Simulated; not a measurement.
**CH₄GeO₂: single points with varied inputs**

Aim: run CH₄GeO₂ under a spread of inputs, and see what each costs and gives.

Program: an electronic-structure code, Gaussian basis. Level of theory: the settings change from run to run. These are calculated values, not measurements.

## (1) The relaxed structure

The structure was relaxed beforehand with PBE0-D4 in a triple-zeta def2 set.

SMILES `C1[O][GeH2][O]1`, 8 atoms, charge 0, spin multiplicity 1.

Atoms are counted from 1 here; the program's logs count them from 0.

Bond lengths: C1–O2 1.424 Å, C1–O4 1.425 Å, C1–H5 1.097 Å, C1–H6 1.097 Å, O2–Ge3 1.797 Å, Ge3–O4 1.797 Å, Ge3–H7 1.538 Å, Ge3–H8 1.538 Å. Angles: O2–C1–O4 104.1°, O2–C1–H5 110.6°, O2–C1–H6 110.6°, O4–C1–H5 110.6°, O4–C1–H6 110.6°, H5–C1–H6 110.3°, C1–O2–Ge3 89.3°, O2–Ge3–O4 77.4°, O2–Ge3–H7 115.5°, O2–Ge3–H8 115.5°, O4–Ge3–H7 115.5°, O4–Ge3–H8 115.6°, H7–Ge3–H8 112.9°, C1–O4–Ge3 89.3°.

Coordinates:

```xyz
8
charge 0, multiplicity 1
C    -0.4188    1.0105   -0.2407
O     0.1808    0.5704    0.9741
Ge    0.4496   -1.0432    0.2309
O    -0.3504   -0.1289   -1.0929
H     0.1466    1.8473   -0.6691
H    -1.4623    1.3040   -0.0719
H     1.9189   -1.4217   -0.0185
H    -0.3723   -2.1953    0.8321
```

## (2) r2SCAN0/def2-TZVPD

Options: atoms shaken by 0.03 Å, finite nuclei, relativity set to none, the search for lower states set to off.

in.yaml reads:

```yaml
crystal:
  periodic: [false, false, false]
  atoms:
    - {symbol: C, position_ang: [-0.426396, 1.015282, -0.283982]}
    - {symbol: O, position_ang: [0.182311, 0.584503, 0.990939]}
    - {symbol: Ge, position_ang: [0.447090, -1.068796, 0.262946]}
    - {symbol: O, position_ang: [-0.359426, -0.134098, -1.073541]}
    - {symbol: H, position_ang: [0.240642, 1.834193, -0.656407]}
    - {symbol: H, position_ang: [-1.467383, 1.338117, -0.050942]}
    - {symbol: H, position_ang: [1.937630, -1.395553, -0.002682]}
    - {symbol: H, position_ang: [-0.406402, -2.186360, 0.844016]}
basis:
  gaussian: {orbitals: def2-TZVPD, nuclear_model: gaussian}
hamiltonian: {xc: {name: r2SCAN0}, pseudopotentials: {relativity: none}}
scf: {lower_state_search: off}
output: {forces: true}
```

Launch:

```console
dft run in.yaml --threads 2 --pin off --events-out ev --progress --plain --max-ram 4352MiB
```

The program printed:

```text
Functional definition: r2SCAN0
  name "r2SCAN0"
  cite "Bursch, Neugebauer, Ehlert & Grimme, J. Chem. Phys. 156, 134105 (2022) doi:10.1063/5.0086040"
  cite "Furness, Kaplan, Ning, Perdew & Sun, J. Phys. Chem. Lett. 11, 8208 (2020) doi:10.1021/acs.jpclett.0c02405"
  cite "Furness, Kaplan, Ning, Perdew & Sun, J. Phys. Chem. Lett. 11, 9248 (2020) doi:10.1021/acs.jpclett.0c03077"
  parent r2scan
  parameter a = 0.25
  parameter k0 = 0.174
  parameter k1 = 0.065
  parameter a1 = 4.9479
  exchange = (1 - a)*r2scan_x(k0 = k0, k1 = k1, a1 = a1) + a*exact_x
  correlation = r2scan_c
these checks for a lower state are left out or cut short: stability, starts, cluster_reference, orbital_swaps, neighbouring_geometries, increment
1172 factors; their error is unknown
mean field evaluation 1: about -61705.4580 eV, gradient 6.1e1 eV
mean field evaluation 2: about -61691.0716 eV, gradient 1.1e2 eV
mean field evaluation 4: about -61711.6606 eV, gradient 5.0e0 eV
mean field evaluation 8: about -61711.9403 eV, gradient 4.3e-1 eV
mean field evaluation 16: about -61711.9405 eV, gradient 3.0e-4 eV
mean field -61711.94051793 eV, -2267.8719841783 hartree, gradient 4.6e-6 eV, S^2 0.000000; 0 other end points of the search recorded, 0 dependent functions left out
the calculation of the forces begins
reference -61711.94053063 eV, -2267.8719846450 hartree; 29, 29 occupied and 178, 178 virtual orbitals, 1172 factors
Total energy: -61711.94053063 eV, -2267.8719846450 hartree
Atom 0 at    -0.426396     1.015282    -0.283982 Å, force     0.906511     0.359806     1.604782 eV/Å
Atom 1 at     0.182311     0.584503     0.990939 Å, force    -0.289913    -0.752233    -1.005329 eV/Å
Atom 2 at     0.447090    -1.068796     0.262946 Å, force    -0.129449     1.670723    -0.184135 eV/Å
Atom 3 at    -0.359426    -0.134098    -1.073541 Å, force     0.093571    -0.466115     0.066146 eV/Å
Atom 4 at     0.240642     1.834193    -0.656407 Å, force    -0.919946    -0.521363    -0.035616 eV/Å
Atom 5 at    -1.467383     1.338117    -0.050942 Å, force     0.702304    -0.113300    -0.526832 eV/Å
Atom 6 at     1.937630    -1.395553    -0.002682 Å, force    -0.395935    -0.054197     0.068147 eV/Å
Atom 7 at    -0.406402    -2.186360     0.844016 Å, force     0.032857    -0.123322     0.012836 eV/Å
Dipole moment:     0.131016    -0.375760     0.053000 e Å
Checks for a lower state left out: stability, starts, cluster_reference, orbital_swaps, neighbouring_geometries, increment
```

Run time: 6.5 s. Hardware: 2 threads of Arm Neoverse V2, shared host; peak memory 0.52 GiB.

Largest force 1.878 eV/Å, dipole 1.93 D.

## (3) B97M-V/cc-pVDZ

This run has the search for lower states set to full.

in.yaml reads:

```yaml
crystal:
  periodic: [false, false, false]
  atoms:
    - {symbol: C, position_ang: [-0.418832, 1.010480, -0.240663]}
    - {symbol: O, position_ang: [0.180785, 0.570363, 0.974129]}
    - {symbol: Ge, position_ang: [0.449612, -1.043208, 0.230898]}
    - {symbol: O, position_ang: [-0.350362, -0.128929, -1.092879]}
    - {symbol: H, position_ang: [0.146576, 1.847269, -0.669121]}
    - {symbol: H, position_ang: [-1.462304, 1.303991, -0.071883]}
    - {symbol: H, position_ang: [1.918888, -1.421679, -0.018471]}
    - {symbol: H, position_ang: [-0.372261, -2.195289, 0.832088]}
basis:
  gaussian: {orbitals: cc-pVDZ}
hamiltonian: {xc: {name: B97M-V}}
scf: {lower_state_search: full}
```

The command is unchanged.

The program printed:

```text
Functional definition: B97M-V
  name "B97M-V"
  cite "Mardirossian & Head-Gordon, J. Chem. Phys. 142, 074111 (2015) doi:10.1063/1.4907719"
  cite "Becke, J. Chem. Phys. 107, 8554 (1997) doi:10.1063/1.475007"
  cite "Vydrov & Van Voorhis, J. Chem. Phys. 133, 244103 (2010) doi:10.1063/1.3521275"
  # Of w^i u^j: cxij and so on, Table III.
  parameter cx00 = 1.000
  parameter cx01 = 1.308
  parameter cx02 = 1.901
  parameter cx10 = 0.416
  parameter cx11 = 3.070
  parameter css00 = 1.000
  parameter css02 = -1.855
  parameter css10 = -5.668
  parameter css32 = -20.497
  parameter css42 = -20.364
  parameter cos00 = 1.000
  parameter cos01 = 1.573
  parameter cos03 = -6.298
  parameter cos10 = 2.535
  parameter cos32 = -6.427
  parameter b = 6.0
  parameter c = 0.01
  gx(w, u) = cx00 + cx01*u + cx02*u^2 + (cx10 + cx11*u)*w
  gss(w, u) = css00 + css02*u^2 + css10*w + (css32*w^3 + css42*w^4)*u^2
  gos(w, u) = cos00 + cos01*u + cos03*u^3 + cos10*w + cos32*w^3*u^2
  exchange = spin_sum(e_x_unif_s*gx(b97_w, b97_u_x))
  correlation = spin_sum(e_c_pw_mod_same_spin*gss(b97_w, b97_u_same))
      + integral(e_c_pw_mod_opposite_spin*gos(b97_w_opposite, b97_u_opposite)) + vv10(b, c)
1057 factors; their error is unknown
mean field evaluation 1: about -61695.4867 eV, gradient 5.6e1 eV
mean field evaluation 2: about -61669.4640 eV, gradient 1.2e2 eV
mean field evaluation 4: about -61701.5380 eV, gradient 3.1e0 eV
mean field evaluation 8: about -61701.5651 eV, gradient 2.0e-2 eV
mean field evaluation 16: about -61701.5265 eV, gradient 1.2e-5 eV
mean field -61701.52651609 eV, -2267.4892766695 hartree, gradient 1.2e-5 eV, S^2 0.000000; 0 other end points of the search recorded, 0 dependent functions left out
reference -61701.52656292 eV, -2267.4892783905 hartree; 29, 29 occupied and 60, 60 virtual orbitals, 1057 factors
Total energy: -61701.52656292 eV, -2267.4892783905 hartree
```

Wall time 6.5 s (2 threads of Arm Neoverse V2, shared host).

## (4) revPBE/def2-TZVP

Set apart from the defaults: D3(BJ) with three-body dispersion, relativity set to none.

in.yaml: that of step 3 with these lines changed.

```diff
@@ -12,4 +12,3 @@
 basis:
-  gaussian: {orbitals: cc-pVDZ}
-hamiltonian: {xc: {name: B97M-V}}
-scf: {lower_state_search: full}
+  gaussian: {orbitals: def2-TZVP}
+hamiltonian: {xc: {name: revPBE}, dispersion: d3bjatm, pseudopotentials: {relativity: none}}
```

Same command.

The program printed:

```text
Functional definition: revPBE
  name "revPBE"
  cite "Zhang & Yang, Phys. Rev. Lett. 80, 890 (1998) doi:10.1103/PhysRevLett.80.890"
  cite "Perdew, Burke & Ernzerhof, Phys. Rev. Lett. 77, 3865 (1996) doi:10.1103/PhysRevLett.77.3865"
  parameter kappa = 1.245
  parameter beta = 0.06672455060314922
  exchange = pbe_x(kappa = kappa, mu = beta*pi^2/3)
  correlation = pbe_c(beta = beta)
1016 factors; their error is unknown
mean field evaluation 1: about -61701.0780 eV, gradient 7.4e1 eV
mean field evaluation 2: about -61554.8016 eV, gradient 2.3e2 eV
mean field evaluation 4: about -61710.0538 eV, gradient 1.6e1 eV
mean field evaluation 8: about -61710.3948 eV, gradient 4.3e-2 eV
mean field evaluation 16: about -61710.3745 eV, gradient 5.9e-5 eV
mean field -61710.37452528 eV, -2267.8144350097 hartree, gradient 5.9e-5 eV, S^2 0.000000; 0 other end points of the search recorded, 0 dependent functions left out
reference -61710.37457273 eV, -2267.8144367535 hartree; 29, 29 occupied and 136, 136 virtual orbitals, 1016 factors
Total energy: -61710.71376657 eV, -2267.8269018972 hartree
```

Wall time 1.8 s (2 threads of Arm Neoverse V2, shared host).

## (5) r2SCAN/x2c-TZVPPall

This run has atoms shaken by 0.08 Å, D3(BJ) dispersion.

in.yaml reads:

```yaml
crystal:
  periodic: [false, false, false]
  atoms:
    - {symbol: C, position_ang: [-0.202268, 1.021983, -0.140661]}
    - {symbol: O, position_ang: [0.149969, 0.546426, 0.993730]}
    - {symbol: Ge, position_ang: [0.531876, -1.139499, 0.161944]}
    - {symbol: O, position_ang: [-0.379864, -0.079627, -1.069745]}
    - {symbol: H, position_ang: [0.101841, 1.866497, -0.610020]}
    - {symbol: H, position_ang: [-1.425604, 1.472016, -0.058546]}
    - {symbol: H, position_ang: [1.740988, -1.349864, 0.081508]}
    - {symbol: H, position_ang: [-0.462955, -2.180330, 0.939784]}
basis:
  gaussian: {orbitals: x2c-TZVPPall}
hamiltonian: {xc: {name: r2SCAN}, dispersion: d3bj}
```

Same command.

The program printed:

```text
Warning: the engine holds no damping parameters fitted to this dispersion correction and functional, so the run takes those fitted to r2scan beside the three-body term, which d3bj leaves out (hamiltonian.dispersion, under Limitations)
Functional definition: r2SCAN
  name "r2SCAN"
  cite "Furness, Kaplan, Ning, Perdew & Sun, J. Phys. Chem. Lett. 11, 8208 (2020) doi:10.1021/acs.jpclett.0c02405"
  cite "Furness, Kaplan, Ning, Perdew & Sun, J. Phys. Chem. Lett. 11, 9248 (2020) doi:10.1021/acs.jpclett.0c03077"
  parent r2scan
  parameter k0 = 0.174
  parameter k1 = 0.065
  parameter a1 = 4.9479
  exchange = r2scan_x(k0 = k0, k1 = k1, a1 = a1)
  correlation = r2scan_c
1098 factors; their error is unknown
mean field evaluation 1: about -62297.6938 eV, gradient 7.3e1 eV
mean field evaluation 2: about -62166.8825 eV, gradient 2.2e2 eV
mean field evaluation 4: about -62306.2315 eV, gradient 2.2e1 eV
mean field evaluation 8: about -62307.0518 eV, gradient 1.8e-1 eV
mean field evaluation 16: about -62307.0400 eV, gradient 9.8e-4 eV
mean field -62307.04004643 eV, -2289.7414884776 hartree, gradient 5.8e-5 eV, S^2 0.000000; 0 other end points of the search recorded, 0 dependent functions left out
reference -62307.04005743 eV, -2289.7414888819 hartree; 29, 29 occupied and 168, 168 virtual orbitals, 1098 factors
Total energy: -62307.07503383 eV, -2289.7427742409 hartree
Relativity: scalar
```

Run time: 4.7 s. Hardware: 2 threads of Arm Neoverse V2, shared host.

## (6) RPA/aug-pcseg-2

This run has correlated electrons set to all, high accuracy.

in.yaml reads:

```yaml
crystal:
  periodic: [false, false, false]
  atoms:
    - {symbol: C, position_ang: [-0.418832, 1.010480, -0.240663]}
    - {symbol: O, position_ang: [0.180785, 0.570363, 0.974129]}
    - {symbol: Ge, position_ang: [0.449612, -1.043208, 0.230898]}
    - {symbol: O, position_ang: [-0.350362, -0.128929, -1.092879]}
    - {symbol: H, position_ang: [0.146576, 1.847269, -0.669121]}
    - {symbol: H, position_ang: [-1.462304, 1.303991, -0.071883]}
    - {symbol: H, position_ang: [1.918888, -1.421679, -0.018471]}
    - {symbol: H, position_ang: [-0.372261, -2.195289, 0.832088]}
basis:
  gaussian: {orbitals: aug-pcseg-2}
hamiltonian: {xc: {name: HF}}
correlation: {method: rpa, electrons: all}
accuracy: high
```

Same command.

The program printed:

```text
Functional definition: HF
  name "HF"
  cite "Fock, Z. Phys. 61, 126 (1930) doi:10.1007/BF01340294"
  parent pbe
  exchange = exact_x
  correlation = 0
4360 factors; integrals over basis functions are off by at most 4.4e-9 eV
mean field evaluation 1: about -61639.5238 eV, gradient 4.6e1 eV
mean field evaluation 2: about -61639.6539 eV, gradient 4.6e1 eV
mean field evaluation 4: about -61643.8303 eV, gradient 3.3e0 eV
mean field evaluation 8: about -61643.8735 eV, gradient 1.4e-1 eV
mean field -61643.87357566 eV, -2265.3705701873 hartree, gradient 6.9e-8 eV, S^2 0.000000; 0 other end points of the search recorded, 0 dependent functions left out
reference -61643.87357566 eV, -2265.3705701873 hartree; 29, 29 occupied and 260, 260 virtual orbitals, 4360 factors
Total energy: -61672.41192126 eV, -2266.4193350442 hartree
```

Wall time 85 s (2 threads of Arm Neoverse V2, shared host); peak memory 3.1 GiB.

(Part 1 of 2 ends here.)
